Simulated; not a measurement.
# C₃H₈Mg: reading failed and doubtful runs

Aim: try 4 inputs for C₃H₈Mg as typed, read how each ends, and find what has to change.

Method: the settings change from run to run; program: unnamed code, Gaussian basis.

## (1) The relaxed structure

An earlier PBE0-D4 in a triple-zeta def2 set relaxation fixed the geometry.

SMILES `C[CH2][Mg][CH3]`, 12 atoms, charge 0, spin multiplicity 1.

Atoms are counted from 1 here; the program's logs count them from 0.

Bond lengths: C1–C2 1.531 Å, C1–H5 1.095 Å, C1–H6 1.097 Å, C1–H7 1.095 Å, C2–Mg3 2.104 Å, C2–H8 1.098 Å, C2–H9 1.098 Å, Mg3–C4 2.089 Å, C4–H10 1.095 Å, C4–H11 1.095 Å, C4–H12 1.095 Å. Angles: C2–C1–H5 112.1°, C2–C1–H6 112.8°, C2–C1–H7 112.1°, H5–C1–H6 106.5°, H5–C1–H7 106.5°, H6–C1–H7 106.5°, C1–C2–Mg3 116.3°, C1–C2–H8 109.4°, C1–C2–H9 109.4°, Mg3–C2–H8 108.2°, Mg3–C2–H9 108.2°, H8–C2–H9 104.6°, C2–Mg3–C4 179.7°, Mg3–C4–H10 111.9°, Mg3–C4–H11 111.9°, Mg3–C4–H12 112.0°, H10–C4–H11 106.9°, H10–C4–H12 106.9° and more.

## (2) Input 1

The input, in.yaml:

```yaml
crystal:
  periodic: [false, false, false]
  atoms:
    - {symbol: C, position_ang: [-1.336742, 1.586455, 0.777560]}
    - {symbol: C, position_ang: [-0.717261, 0.251692, 1.200160]}
    - {symbol: Mg, position_ang: [0.528282, -0.687384, -0.211503]}
    - {symbol: C, position_ang: [1.761859, -1.612621, -1.620881]}
    - {symbol: H, position_ang: [-1.960828, 1.485356, -0.116294]}
    - {symbol: H, position_ang: [-1.975037, 2.023899, 1.555321]}
    - {symbol: H, position_ang: [-0.575102, 2.336836, 0.541978]}
    - {symbol: H, position_ang: [-0.142439, 0.392397, 2.125145]}
    - {symbol: H, position_ang: [-1.515481, -0.451049, 1.473723]}
    - {symbol: H, position_ang: [2.447932, -0.901292, -2.093107]}
    - {symbol: H, position_ang: [1.183961, -2.079926, -2.425453]}
    - {symbol: H, position_ang: [2.377855, -2.399563, -1.172649]}
basis:
  gaussian: {orbitals: cc-pVDZ, fitting: {mean_field: cc-pVTZ-jkfit}}
hamiltonian: {xc: {name: wB97X-V}, pseudopotentials: {relativity: scalar}}
output: {forces: true}
```

Run with:

```console
$ dft run in.yaml --threads 4 --pin off --events-out ev --progress --plain --max-ram 10444MiB
```

The program printed:

```text
Functional definition: wB97X-V
  name "wB97X-V"
  cite "Mardirossian & Head-Gordon, Phys. Chem. Chem. Phys. 16, 9904 (2014) doi:10.1039/C3CP54374A"
  cite "Becke, J. Chem. Phys. 107, 8554 (1997) doi:10.1063/1.475007"
  cite "Vydrov & Van Voorhis, J. Chem. Phys. 133, 244103 (2010) doi:10.1063/1.3521275"
  parameter omega = 0.3/bohr
  parameter cx = 0.167
  parameter cx1 = 0.603
  parameter cx2 = 1.194
  parameter css0 = 0.556
  parameter css1 = -0.257
  parameter cos0 = 1.219
  parameter cos1 = -1.850
  parameter b = 6.0
  parameter c = 0.01
  exchange = spin_sum(e_x_unif_sr(omega)*poly(b97_u_x, 1 - cx, cx1, cx2)) + cx*exact_x_sr(omega) + exact_x_lr(omega)
  correlation = spin_sum(e_c_pw_same_spin*poly(b97_u_same, css0, css1))
      + integral(e_c_pw_opposite_spin*poly(b97_u_opposite, cos0, cos1)) + vv10(b, c)
Error: <dir> the basis set cc-pVTZ-JKFIT has no functions for Mg
```

Wall time 0.1 s (4 threads of Arm Neoverse V2, shared host).

What is wrong: Refused before any calculation. The fitting set named has no entry for an element of this molecule. Cure: leave the fitting key out, or name a set that covers all elements and suits the basis.

## (3) Input 2

The input, in.yaml:

```yaml
crystal:
  periodic: [false, false, false]
  atoms:
    - {symbol: C, position_ang: [-1.296497, 1.524661, 0.669534]}
    - {symbol: C, position_ang: [-0.626016, 0.266398, 1.287563]}
    - {symbol: Mg, position_ang: [0.526195, -0.686932, -0.276908]}
    - {symbol: C, position_ang: [1.674020, -1.702235, -1.450816]}
    - {symbol: H, position_ang: [-1.921802, 1.608770, -0.035086]}
    - {symbol: H, position_ang: [-1.761479, 1.894578, 1.647919]}
    - {symbol: H, position_ang: [-0.535210, 2.241959, 0.346290]}
    - {symbol: H, position_ang: [-0.101667, 0.491191, 2.123223]}
    - {symbol: H, position_ang: [-1.498343, -0.419012, 1.572043]}
    - {symbol: H, position_ang: [2.474635, -0.989985, -2.039996]}
    - {symbol: H, position_ang: [1.124929, -2.219070, -2.475103]}
    - {symbol: H, position_ang: [2.368695, -2.529076, -1.132820]}
basis:
  gaussian: {orbitals: cc-pVDZ}
hamiltonian: {xc: {name: BHLYP}}
relax: {f_tol: 0.0001, max_steps: 3}
```

Same command.

The program printed:

```text
Functional definition: BHLYP
  name "BHLYP"
  cite "Becke, J. Chem. Phys. 98, 1372 (1993) doi:10.1063/1.464304"
  cite "Becke, Phys. Rev. A 38, 3098 (1988) doi:10.1103/PhysRevA.38.3098"
  cite "Lee, Yang & Parr, Phys. Rev. B 37, 785 (1988) doi:10.1103/PhysRevB.37.785"
  parameter a = 0.5
  exchange = (1 - a)*b88_x + a*exact_x
  correlation = lyp_c
1081 factors; integrals over basis functions are off by at most 2.8e-4 eV
mean field evaluation 1: about -8673.4547 eV, gradient 5.5e1 eV
mean field evaluation 2: about -8674.0883 eV, gradient 5.1e1 eV
mean field evaluation 4: about -8681.1020 eV, gradient 1.5e0 eV
mean field evaluation 8: about -8681.1917 eV, gradient 6.4e-2 eV
mean field evaluation 16: about -8681.1917 eV, gradient 6.7e-5 eV
mean field -8681.19170175 eV, -319.0279107162 hartree, gradient 6.7e-5 eV, S^2 0.000000; 0 other end points of the search recorded, 0 dependent functions left out
the calculation of the forces begins
reference -8681.19189075 eV, -319.0279176617 hartree; 19, 19 occupied and 81, 81 virtual orbitals, 1081 factors
relax step   1: F+E_penalty+E_count = -8681.19170175 eV  Δ(F+E_penalty+E_count) = +0.000e0 eV  max|allowed force component| = 8.844e0 eV/Å  Δτ_max = 0.0000 Å  (26 SCF iters, accepted)
these checks for a lower state are left out or cut short: starts, cluster_reference, orbital_swaps, neighbouring_geometries, increment
1081 factors; integrals over basis functions are off by at most 4.4e-4 eV
mean field -8683.03182486 eV, -319.0955339934 hartree, gradient 2.6e-5 eV, S^2 0.000000; 0 other end points of the search recorded, 0 dependent functions left out
the calculation of the forces begins
reference -8683.03200977 eV, -319.0955407884 hartree; 19, 19 occupied and 81, 81 virtual orbitals, 1081 factors
relax step   2: F+E_penalty+E_count = -8683.03182486 eV  Δ(F+E_penalty+E_count) = -1.840e0 eV  max|allowed force component| = 2.321e0 eV/Å  Δτ_max = 0.1932 Å  (28 SCF iters, accepted)
these checks for a lower state are left out or cut short: starts, cluster_reference, orbital_swaps, neighbouring_geometries, increment
1081 factors; integrals over basis functions are off by at most 4.5e-4 eV
mean field -8683.21077705 eV, -319.1021103650 hartree, gradient 7.4e-6 eV, S^2 0.000000; 0 other end points of the search recorded, 0 dependent functions left out
the calculation of the forces begins
reference -8683.21096206 eV, -319.1021171638 hartree; 19, 19 occupied and 81, 81 virtual orbitals, 1081 factors
relax step   3: F+E_penalty+E_count = -8683.21077705 eV  Δ(F+E_penalty+E_count) = -1.790e-1 eV  max|allowed force component| = 8.114e-1 eV/Å  Δτ_max = 0.1534 Å  (30 SCF iters, accepted)
Error: geometry relaxation did not converge after 3 steps: max|allowed force component| = 8.11e-1 eV/Å (threshold 1.0e-4). Raise `relax.max_steps` over both its present limit and 3, loosen `relax.f_tol`, or start from a geometry closer to equilibrium. Where this run's directory can be resumed (`checkpoint.write`), a resume goes on for up to `relax.max_steps` more
```

Wall time 3.4 s (4 threads of Arm Neoverse V2, shared host).

Diagnosis: The run did not converge. The relaxation is allowed too few steps for its threshold. The start was also shaken off the relaxed geometry, so there is far to go. Fix: raise relax.max_steps.

## (4) Input 3

The input, in.yaml:

```yaml
crystal:
  periodic: [false, false, false]
  atoms:
    - {symbol: C, position_ang: [-1.336742, 1.586455, 0.777560]}
    - {symbol: C, position_ang: [-0.717261, 0.251692, 1.200160]}
    - {symbol: Mg, position_ang: [0.528282, -0.687384, -0.211503]}
    - {symbol: C, position_ang: [1.761859, -1.612621, -1.620881]}
    - {symbol: H, position_ang: [-1.960828, 1.485356, -0.116294]}
    - {symbol: H, position_ang: [-1.975037, 2.023899, 1.555321]}
    - {symbol: H, position_ang: [-0.575102, 2.336836, 0.541978]}
    - {symbol: H, position_ang: [-0.142439, 0.392397, 2.125145]}
    - {symbol: H, position_ang: [-1.515481, -0.451049, 1.473723]}
    - {symbol: H, position_ang: [2.447932, -0.901292, -2.093107]}
    - {symbol: H, position_ang: [1.183961, -2.079926, -2.425453]}
    - {symbol: H, position_ang: [2.377855, -2.399563, -1.172649]}
basis:
  gaussian: {orbitals: pcseg-2}
magnetization: {spin_polarized: true, initial_magnetization: 8}
hamiltonian: {xc: {name: BHLYP}, dispersion: d4}
output: {forces: true}
```

Same command.

The program printed, shortened:

```text
Functional definition: BHLYP
  name "BHLYP"
  cite "Becke, J. Chem. Phys. 98, 1372 (1993) doi:10.1063/1.464304"
  cite "Becke, Phys. Rev. A 38, 3098 (1988) doi:10.1103/PhysRevA.38.3098"
  cite "Lee, Yang & Parr, Phys. Rev. B 37, 785 (1988) doi:10.1103/PhysRevB.37.785"
[...]
1205 factors; their error is unknown
[...]
mean field -8655.49656952 eV, -318.0836320234 hartree, gradient 3.2e-6 eV, S^2 20.012651; 12 other end points of the search recorded, 0 dependent functions left out
[...]
reference -8655.49678206 eV, -318.0836398342 hartree; 23, 15 occupied and 198, 206 virtual orbitals, 1205 factors
Total energy: -8655.68228340 eV, -318.0904568827 hartree
Atom 0 at    -1.336742     1.586455     0.777560 Å, force     0.444151    -3.772536     3.642938 eV/Å
Atom 1 at    -0.717261     0.251692     1.200160 Å, force    -3.806855     6.618295    -0.319340 eV/Å
Atom 2 at     0.528282    -0.687384    -0.211503 Å, force    -0.257687     0.172927     0.616844 eV/Å
Atom 3 at     1.761859    -1.612621    -1.620881 Å, force     7.366563     2.363413     3.899449 eV/Å
Atom 4 at    -1.960828     1.485356    -0.116294 Å, force     0.199148     0.178354    -1.836316 eV/Å
Atom 5 at    -1.975037     2.023899     1.555321 Å, force     0.088428    -0.429437     0.371608 eV/Å
Atom 6 at    -0.575102     2.336836     0.541978 Å, force     0.978114     0.629295    -1.501069 eV/Å
Atom 7 at    -0.142439     0.392397     2.125145 Å, force     0.775172    -0.545641     1.093715 eV/Å
Atom 8 at    -1.515481    -0.451049     1.473723 Å, force    -0.464901    -1.276496     0.527019 eV/Å
Atom 9 at     2.447932    -0.901292    -2.093107 Å, force    -1.204466     1.322844    -1.474503 eV/Å
Atom 10 at     1.183961    -2.079926    -2.425453 Å, force    -2.942294    -3.279949    -5.653126 eV/Å
Atom 11 at     2.377855    -2.399563    -1.172649 Å, force    -1.175373    -1.981069     0.632782 eV/Å
Dipole moment:    -0.454456     0.915696     0.634788 e Å
```

Wall time 22 s (4 threads of Arm Neoverse V2, shared host); peak memory 0.76 GiB.

**Diagnosis.** The run converged, but a converged run isn't a right one. The spin is set far too high for this molecule. It asks for 8 unpaired electrons; the ground state has 0. Its energy belongs to an excited spin state, not the ground state. To mend it, set initial_magnetization back to that of the ground state.

## (5) Input 4

The input, in.yaml:

```yaml
crystal:
  periodic: [false, false, false]
  atoms:
    - {symbol: C, position_ang: [-1.336742, 1.586455, 0.777560]}
    - {symbol: C, position_ang: [-0.717261, 0.251692, 1.200160]}
    - {symbol: Mg, position_ang: [0.528282, -0.687384, -0.211503]}
    - {symbol: C, position_ang: [1.761859, -1.612621, -1.620881]}
    - {symbol: H, position_ang: [-1.960828, 1.485356, -0.116294]}
    - {symbol: H, position_ang: [-1.975037, 2.023899, 1.555321]}
    - {symbol: H, position_ang: [-0.575102, 2.336836, 0.541978]}
    - {symbol: H, position_ang: [-0.142439, 0.392397, 2.125145]}
    - {symbol: H, position_ang: [-1.515481, -0.451049, 1.473723]}
    - {symbol: H, position_ang: [2.447932, -0.901292, -2.093107]}
    - {symbol: H, position_ang: [1.183961, -2.079926, -2.425453]}
    - {symbol: H, position_ang: [2.377855, -2.399563, -1.172649]}
basis:
  gaussian: {orbitals: cc-pVTZ-PP}
total_charge: 1
magnetization: {spin_polarized: true, initial_magnetization: 1}
hamiltonian: {xc: {name: rPW86-PBE}, dispersion: d4}
output: {forces: true}
```

Launched as before.

The program printed:

```text
Functional definition: rPW86-PBE
  name "rPW86-PBE"
  cite "Murray, Lee & Langreth, J. Chem. Theory Comput. 5, 2754 (2009) doi:10.1021/ct900365q"
  cite "Perdew, Burke & Ernzerhof, Phys. Rev. Lett. 77, 3865 (1996) doi:10.1103/PhysRevLett.77.3865"
  parent pbe
  exchange = rpw86_x
  correlation = pbe_c
Error: <dir> the basis set cc-pVTZ-PP has no functions for C
```

Wall time 0.05 s (4 threads of Arm Neoverse V2, shared host).

**Diagnosis.** Refused before any calculation. The basis set is misnamed or doesn't suit the job. It also asks for charge 1 and multiplicity 2, another species or state than the molecule above. Cure: name an orbital basis set that the library holds for every element here, and set charge and spin to those of the species named.

## (6) Summary

```tsv
input	level	ended	cause	time
1	wB97X-V/cc-pVDZ	refused	the fitting set named has no entry for an element of this molecule	0.1 s
2	BHLYP/cc-pVDZ	not converged	the relaxation is allowed too few steps for its threshold	3.4 s
3	BHLYP/pcseg-2	converged	the spin is set far too high for this molecule	22 s
4	rPW86-PBE/cc-pVTZ-PP	refused	the basis set is misnamed or doesn't suit the job	0.05 s
```

In words: 2 refused, 1 not converged, 1 converged. A refusal costs next to no computing time. The dangerous case is the input that converges on a wrong geometry, charge, spin, basis or grid: often only a look at the input shows it.
